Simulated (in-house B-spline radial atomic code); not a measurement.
# Pu⁷²⁺: excited configurations

Wanted: excitation energies of Pu⁷²⁺ as differences of total energies (ΔSCF).

Method: Dirac-Hartree-Fock, average of configuration, Fermi nucleus, basis-set limit. Code: in-house B-spline radial atomic code version 1.

## Step 1: The atom as given

| Quantity | Value |
| --- | --- |
| element | plutonium (Z = 94) |
| charge | +72 |
| electrons | 22 |
| configuration | [Ar] 3d4 |
| Hamiltonian | Dirac-Coulomb |
| nucleus | Fermi, rms radius 5.895 fm |

Outer shells as boxes (Hund's rule):

[Ar] 3d4
```
[Ar] core
3d [↑ ][↑ ][↑ ][↑ ][  ]
```

The boxes draw the filling by Hund's rule, which heavy ions in jj coupling don't follow; these runs average over all states of the configuration.

Settings, as recorded:

```ini
Z = 94
electrons = 22.0
configuration = [Ar] 3d4
hamiltonian = dirac
method = hf
spin_polarised = False
nucleus = fermi
rms_radius = 5.8948
mass_number = 244
atomic_mass = 244.064204401
speed_of_light = 137.035999084
```

The reference is known from an earlier run: -23852.773438 hartree in all. Up to eight levels, counted from the top:

| orbital | occupation | energy (eV) | <r> (bohr) |
| --- | --- | --- | --- |
| 2s1/2 | 2 | -28880.6 | 0.05435 |
| 2p1/2 | 2 | -28083.8 | 0.04390 |
| 2p3/2 | 4 | -23766.9 | 0.05416 |
| 3s1/2 | 2 | -11013.0 | 0.1366 |
| 3p1/2 | 2 | -10677.4 | 0.1277 |
| 3p3/2 | 4 | -9565.34 | 0.1438 |
| 3d3/2 | 1.6 | -9146.25 | 0.1227 |
| 3d5/2 | 2.4 | -8915.86 | 0.1275 |

## Step 2: Run with [Ar] 3d3 5g1

Settings: those of step 1 with these lines changed.

```diff
@@ -2,3 +2,3 @@
 electrons = 22.0
-configuration = [Ar] 3d4
+configuration = [Ar] 3d3 5g1
 hamiltonian = dirac
```

The program writes no log. Results of the run, from its result record (rounded, main fields):

```text
{
  "status": "converged",
  "iterations": 7,
  "energy [hartree]": {"total": -23629.1125852, "kinetic": 30369.1024121, "nuclear": -56310.8032588, "coulomb": 2570.01719915, "exact_exchange": -257.428937613},
  "breit [hartree]": {"gaunt": 38.95587, "retardation": -3.755105, "frequency_dependence": -1.069911},
  "qed [hartree]": {"self_energy": 36.80813, "uehling": -9.516446, "wichmann_kroll": 0.519408},
  "total_with_corrections [hartree]": -23567.1361125,
  "orbitals [hartree, bohr; first row names the columns]": [
    ["name", "occ", "eps", "<r>"],
    ["1s1/2", 2.0, -4726.1248, 0.013224],
    ["2s1/2", 2.0, -1066.8765, 0.054318],
    ["2p1/2", 2.0, -1037.7183, 0.043875],
    ["2p3/2", 4.0, -878.91234, 0.05411],
    ["3s1/2", 2.0, -408.16125, 0.13618],
    ["3p1/2", 2.0, -395.97355, 0.1272],
    ["3p3/2", 4.0, -354.75303, 0.14318],
    ["3d3/2", 1.2, -340.09955, 0.12203],
    ["3d5/2", 1.8, -331.52652, 0.12675],
    ["5g7/2", 0.44444, -107.45936, 0.37077],
    ["5g9/2", 0.55556, -107.14902, 0.37261]
  ],
  "sum_r [bohr^k]": {"-1": 599.2275, "1": 2.285129, "2": 0.4075341},
  "energy_minus_base [hartree]": 223.660853,
  "energy_minus_base_with_corrections [hartree]": 223.362862
}
```

Wall time 0.58 s (1 thread, shared host).

energy_minus_base is the energy less that of the reference run.

## Step 3: Run with [Ne] 3s2 3p5 3d4 7s1

Settings: those of step 2 with these lines changed.

```diff
@@ -2,3 +2,3 @@
 electrons = 22.0
-configuration = [Ar] 3d3 5g1
+configuration = [Ne] 3s2 3p5 3d4 7s1
 hamiltonian = dirac
```

From the record:

```text
{
  "status": "converged",
  "iterations": 7,
  "energy [hartree]": {"total": -23549.4275435, "kinetic": 30245.9061607, "nuclear": -56082.9953145, "coulomb": 2540.04689282, "exact_exchange": -252.385282548},
  "breit [hartree]": {"gaunt": 38.59715, "retardation": -3.715045, "frequency_dependence": -1.03908},
  "qed [hartree]": {"self_energy": 36.75402, "uehling": -9.515826, "wichmann_kroll": 0.5191857},
  "total_with_corrections [hartree]": -23487.7928055,
  "orbitals [hartree, bohr; first row names the columns]": [
    ["name", "occ", "eps", "<r>"],
    ["1s1/2", 2.0, -4728.1878, 0.013222],
    ["2s1/2", 2.0, -1067.9063, 0.054311],
    ["2p1/2", 2.0, -1038.8224, 0.043901],
    ["2p3/2", 4.0, -879.90596, 0.054158],
    ["3s1/2", 2.0, -409.0012, 0.13625],
    ["3p1/2", 1.6667, -397.2469, 0.12721],
    ["3p3/2", 3.3333, -356.11324, 0.14318],
    ["3d3/2", 1.6, -340.98831, 0.12213],
    ["3d5/2", 2.4, -332.45042, 0.12685],
    ["7s1/2", 1.0, -61.722079, 0.8863]
  ],
  "sum_r [bohr^k]": {"-1": 596.8041, "1": 2.787425, "2": 1.129957},
  "energy_minus_base [hartree]": 303.345895,
  "energy_minus_base_with_corrections [hartree]": 302.706169
}
```

Run time: 0.44 s. Hardware: 1 thread, shared host.

## Step 4: [Ne] 3s2 3p5 3d4 7f1

Settings: those of step 3 with these lines changed.

```diff
@@ -2,3 +2,3 @@
 electrons = 22.0
-configuration = [Ne] 3s2 3p5 3d4 7s1
+configuration = [Ne] 3s2 3p5 3d4 7f1
 hamiltonian = dirac
```

From the record:

```text
{
  "status": "converged",
  "iterations": 7,
  "energy [hartree]": {"total": -23543.204433, "kinetic": 30230.7415799, "nuclear": -56061.6072484, "coulomb": 2539.974812, "exact_exchange": -252.313576506},
  "breit [hartree]": {"gaunt": 38.56599, "retardation": -3.711141, "frequency_dependence": -1.039529},
  "qed [hartree]": {"self_energy": 36.71762, "uehling": -9.506337, "wichmann_kroll": 0.5187},
  "total_with_corrections [hartree]": -23481.6248125,
  "orbitals [hartree, bohr; first row names the columns]": [
    ["name", "occ", "eps", "<r>"],
    ["1s1/2", 2.0, -4728.2801, 0.013222],
    ["2s1/2", 2.0, -1067.9047, 0.05431],
    ["2p1/2", 2.0, -1038.8472, 0.043899],
    ["2p3/2", 4.0, -879.91481, 0.054156],
    ["3s1/2", 2.0, -408.96722, 0.13626],
    ["3p1/2", 1.6667, -397.22461, 0.12721],
    ["3p3/2", 3.3333, -356.09111, 0.14318],
    ["3d3/2", 1.6, -340.967, 0.12213],
    ["3d5/2", 2.4, -332.4283, 0.12685],
    ["7f5/2", 0.42857, -55.632716, 0.90025],
    ["7f7/2", 0.57143, -55.398662, 0.90461]
  ],
  "sum_r [bohr^k]": {"-1": 596.5764, "1": 2.803867, "2": 1.174428},
  "energy_minus_base [hartree]": 309.569005,
  "energy_minus_base_with_corrections [hartree]": 308.874162
}
```

Wall time 0.6 s (1 thread, shared host).

## Step 5: Run with [Ar] 3d3 7d1

Settings: those of step 4 with these lines changed.

```diff
@@ -2,3 +2,3 @@
 electrons = 22.0
-configuration = [Ne] 3s2 3p5 3d4 7f1
+configuration = [Ar] 3d3 7d1
 hamiltonian = dirac
```

From the record:

```text
{
  "status": "converged",
  "iterations": 7,
  "energy [hartree]": {"total": -23578.663434, "kinetic": 30319.2697706, "nuclear": -56179.8084945, "coulomb": 2539.3501178, "exact_exchange": -257.474827939},
  "breit [hartree]": {"gaunt": 38.97702, "retardation": -3.75988, "frequency_dependence": -1.070023},
  "qed [hartree]": {"self_energy": 36.80851, "uehling": -9.516292, "wichmann_kroll": 0.5193997},
  "total_with_corrections [hartree]": -23516.6703176,
  "orbitals [hartree, bohr; first row names the columns]": [
    ["name", "occ", "eps", "<r>"],
    ["1s1/2", 2.0, -4727.5161, 0.013224],
    ["2s1/2", 2.0, -1068.3037, 0.05432],
    ["2p1/2", 2.0, -1039.1347, 0.043877],
    ["2p3/2", 4.0, -880.34055, 0.054113],
    ["3s1/2", 2.0, -409.66797, 0.13619],
    ["3p1/2", 2.0, -397.47381, 0.1272],
    ["3p3/2", 4.0, -356.25905, 0.14318],
    ["3d3/2", 1.2, -341.59503, 0.12203],
    ["3d5/2", 1.8, -333.02505, 0.12675],
    ["7d3/2", 0.4, -57.184568, 0.91547],
    ["7d5/2", 0.6, -56.60672, 0.92536]
  ],
  "sum_r [bohr^k]": {"-1": 597.834, "1": 2.834778, "2": 1.211756},
  "energy_minus_base [hartree]": 274.110004,
  "energy_minus_base_with_corrections [hartree]": 273.828657
}
```

Wall time 0.45 s (1 thread, shared host).

## Step 6: Configuration [Ar] 3d3 6p1

Settings: those of step 5 with these lines changed.

```diff
@@ -2,3 +2,3 @@
 electrons = 22.0
-configuration = [Ar] 3d3 7d1
+configuration = [Ar] 3d3 6p1
 hamiltonian = dirac
```

From the record:

```text
{
  "status": "converged",
  "iterations": 7,
  "energy [hartree]": {"total": -23603.4918707, "kinetic": 30350.0540805, "nuclear": -56246.3905812, "coulomb": 2550.45533154, "exact_exchange": -257.610701631},
  "breit [hartree]": {"gaunt": 39.03049, "retardation": -3.768023, "frequency_dependence": -1.073203},
  "qed [hartree]": {"self_energy": 36.81721, "uehling": -9.517214, "wichmann_kroll": 0.5194666},
  "total_with_corrections [hartree]": -23541.4487436,
  "orbitals [hartree, bohr; first row names the columns]": [
    ["name", "occ", "eps", "<r>"],
    ["1s1/2", 2.0, -4726.8563, 0.013224],
    ["2s1/2", 2.0, -1067.7592, 0.054322],
    ["2p1/2", 2.0, -1038.5748, 0.043879],
    ["2p3/2", 4.0, -879.79947, 0.054115],
    ["3s1/2", 2.0, -409.18782, 0.1362],
    ["3p1/2", 2.0, -396.99296, 0.12721],
    ["3p3/2", 4.0, -355.7855, 0.14319],
    ["3d3/2", 1.2, -341.10665, 0.12205],
    ["3d5/2", 1.8, -332.53932, 0.12677],
    ["6p1/2", 0.33333, -84.444738, 0.63432],
    ["6p3/2", 0.66667, -80.277268, 0.66807]
  ],
  "sum_r [bohr^k]": {"-1": 598.5423, "1": 2.570329, "2": 0.7411338},
  "energy_minus_base [hartree]": 249.281568,
  "energy_minus_base_with_corrections [hartree]": 249.050231
}
```

Run time: 0.44 s. Hardware: 1 thread, shared host.

## Step 7: Energies above the reference

| net move | configuration | energy above the reference (eV) | with Breit, QED, recoil (eV) | largest <r> (bohr) |
| --- | --- | --- | --- | --- |
| 3d → 5g | [Ar] 3d3 5g1 | 6086.12 | 6078.01 | 0.373 |
| 3d → 6p | [Ar] 3d3 6p1 | 6783.30 | 6777.00 | 0.668 |
| 3d → 7d | [Ar] 3d3 7d1 | 7458.91 | 7451.26 | 0.925 |
| 3p → 7s | [Ne] 3s2 3p5 3d4 7s1 | 8254.46 | 8237.05 | 0.886 |
| 3p → 7f | [Ne] 3s2 3p5 3d4 7f1 | 8423.80 | 8404.89 | 0.905 |

Quantum defects of the promoted electron, δ = n − ζ/√(−2ε) with ζ = 73 and ε its orbital energy in hartree:

| promotion | δ |
| --- | --- |
| 3d → 5g | 0.017 |
| 3d → 6p | 0.288 |
| 3d → 7d | 0.153 |
| 3p → 7s | 0.430 |
| 3p → 7f | 0.071 |

The lowest of them is 3d → 5g at 6086.12 eV and the highest 3p → 7f at 8423.80 eV. Of those tabulated, the defect is largest for 7s (0.43) and least for 5g (0.02). Two partly filled shells share a symmetry and can mix in the average, which may lower the energy, for: 3d → 7d. These are averages over configurations, without correlation, not spectroscopic levels.
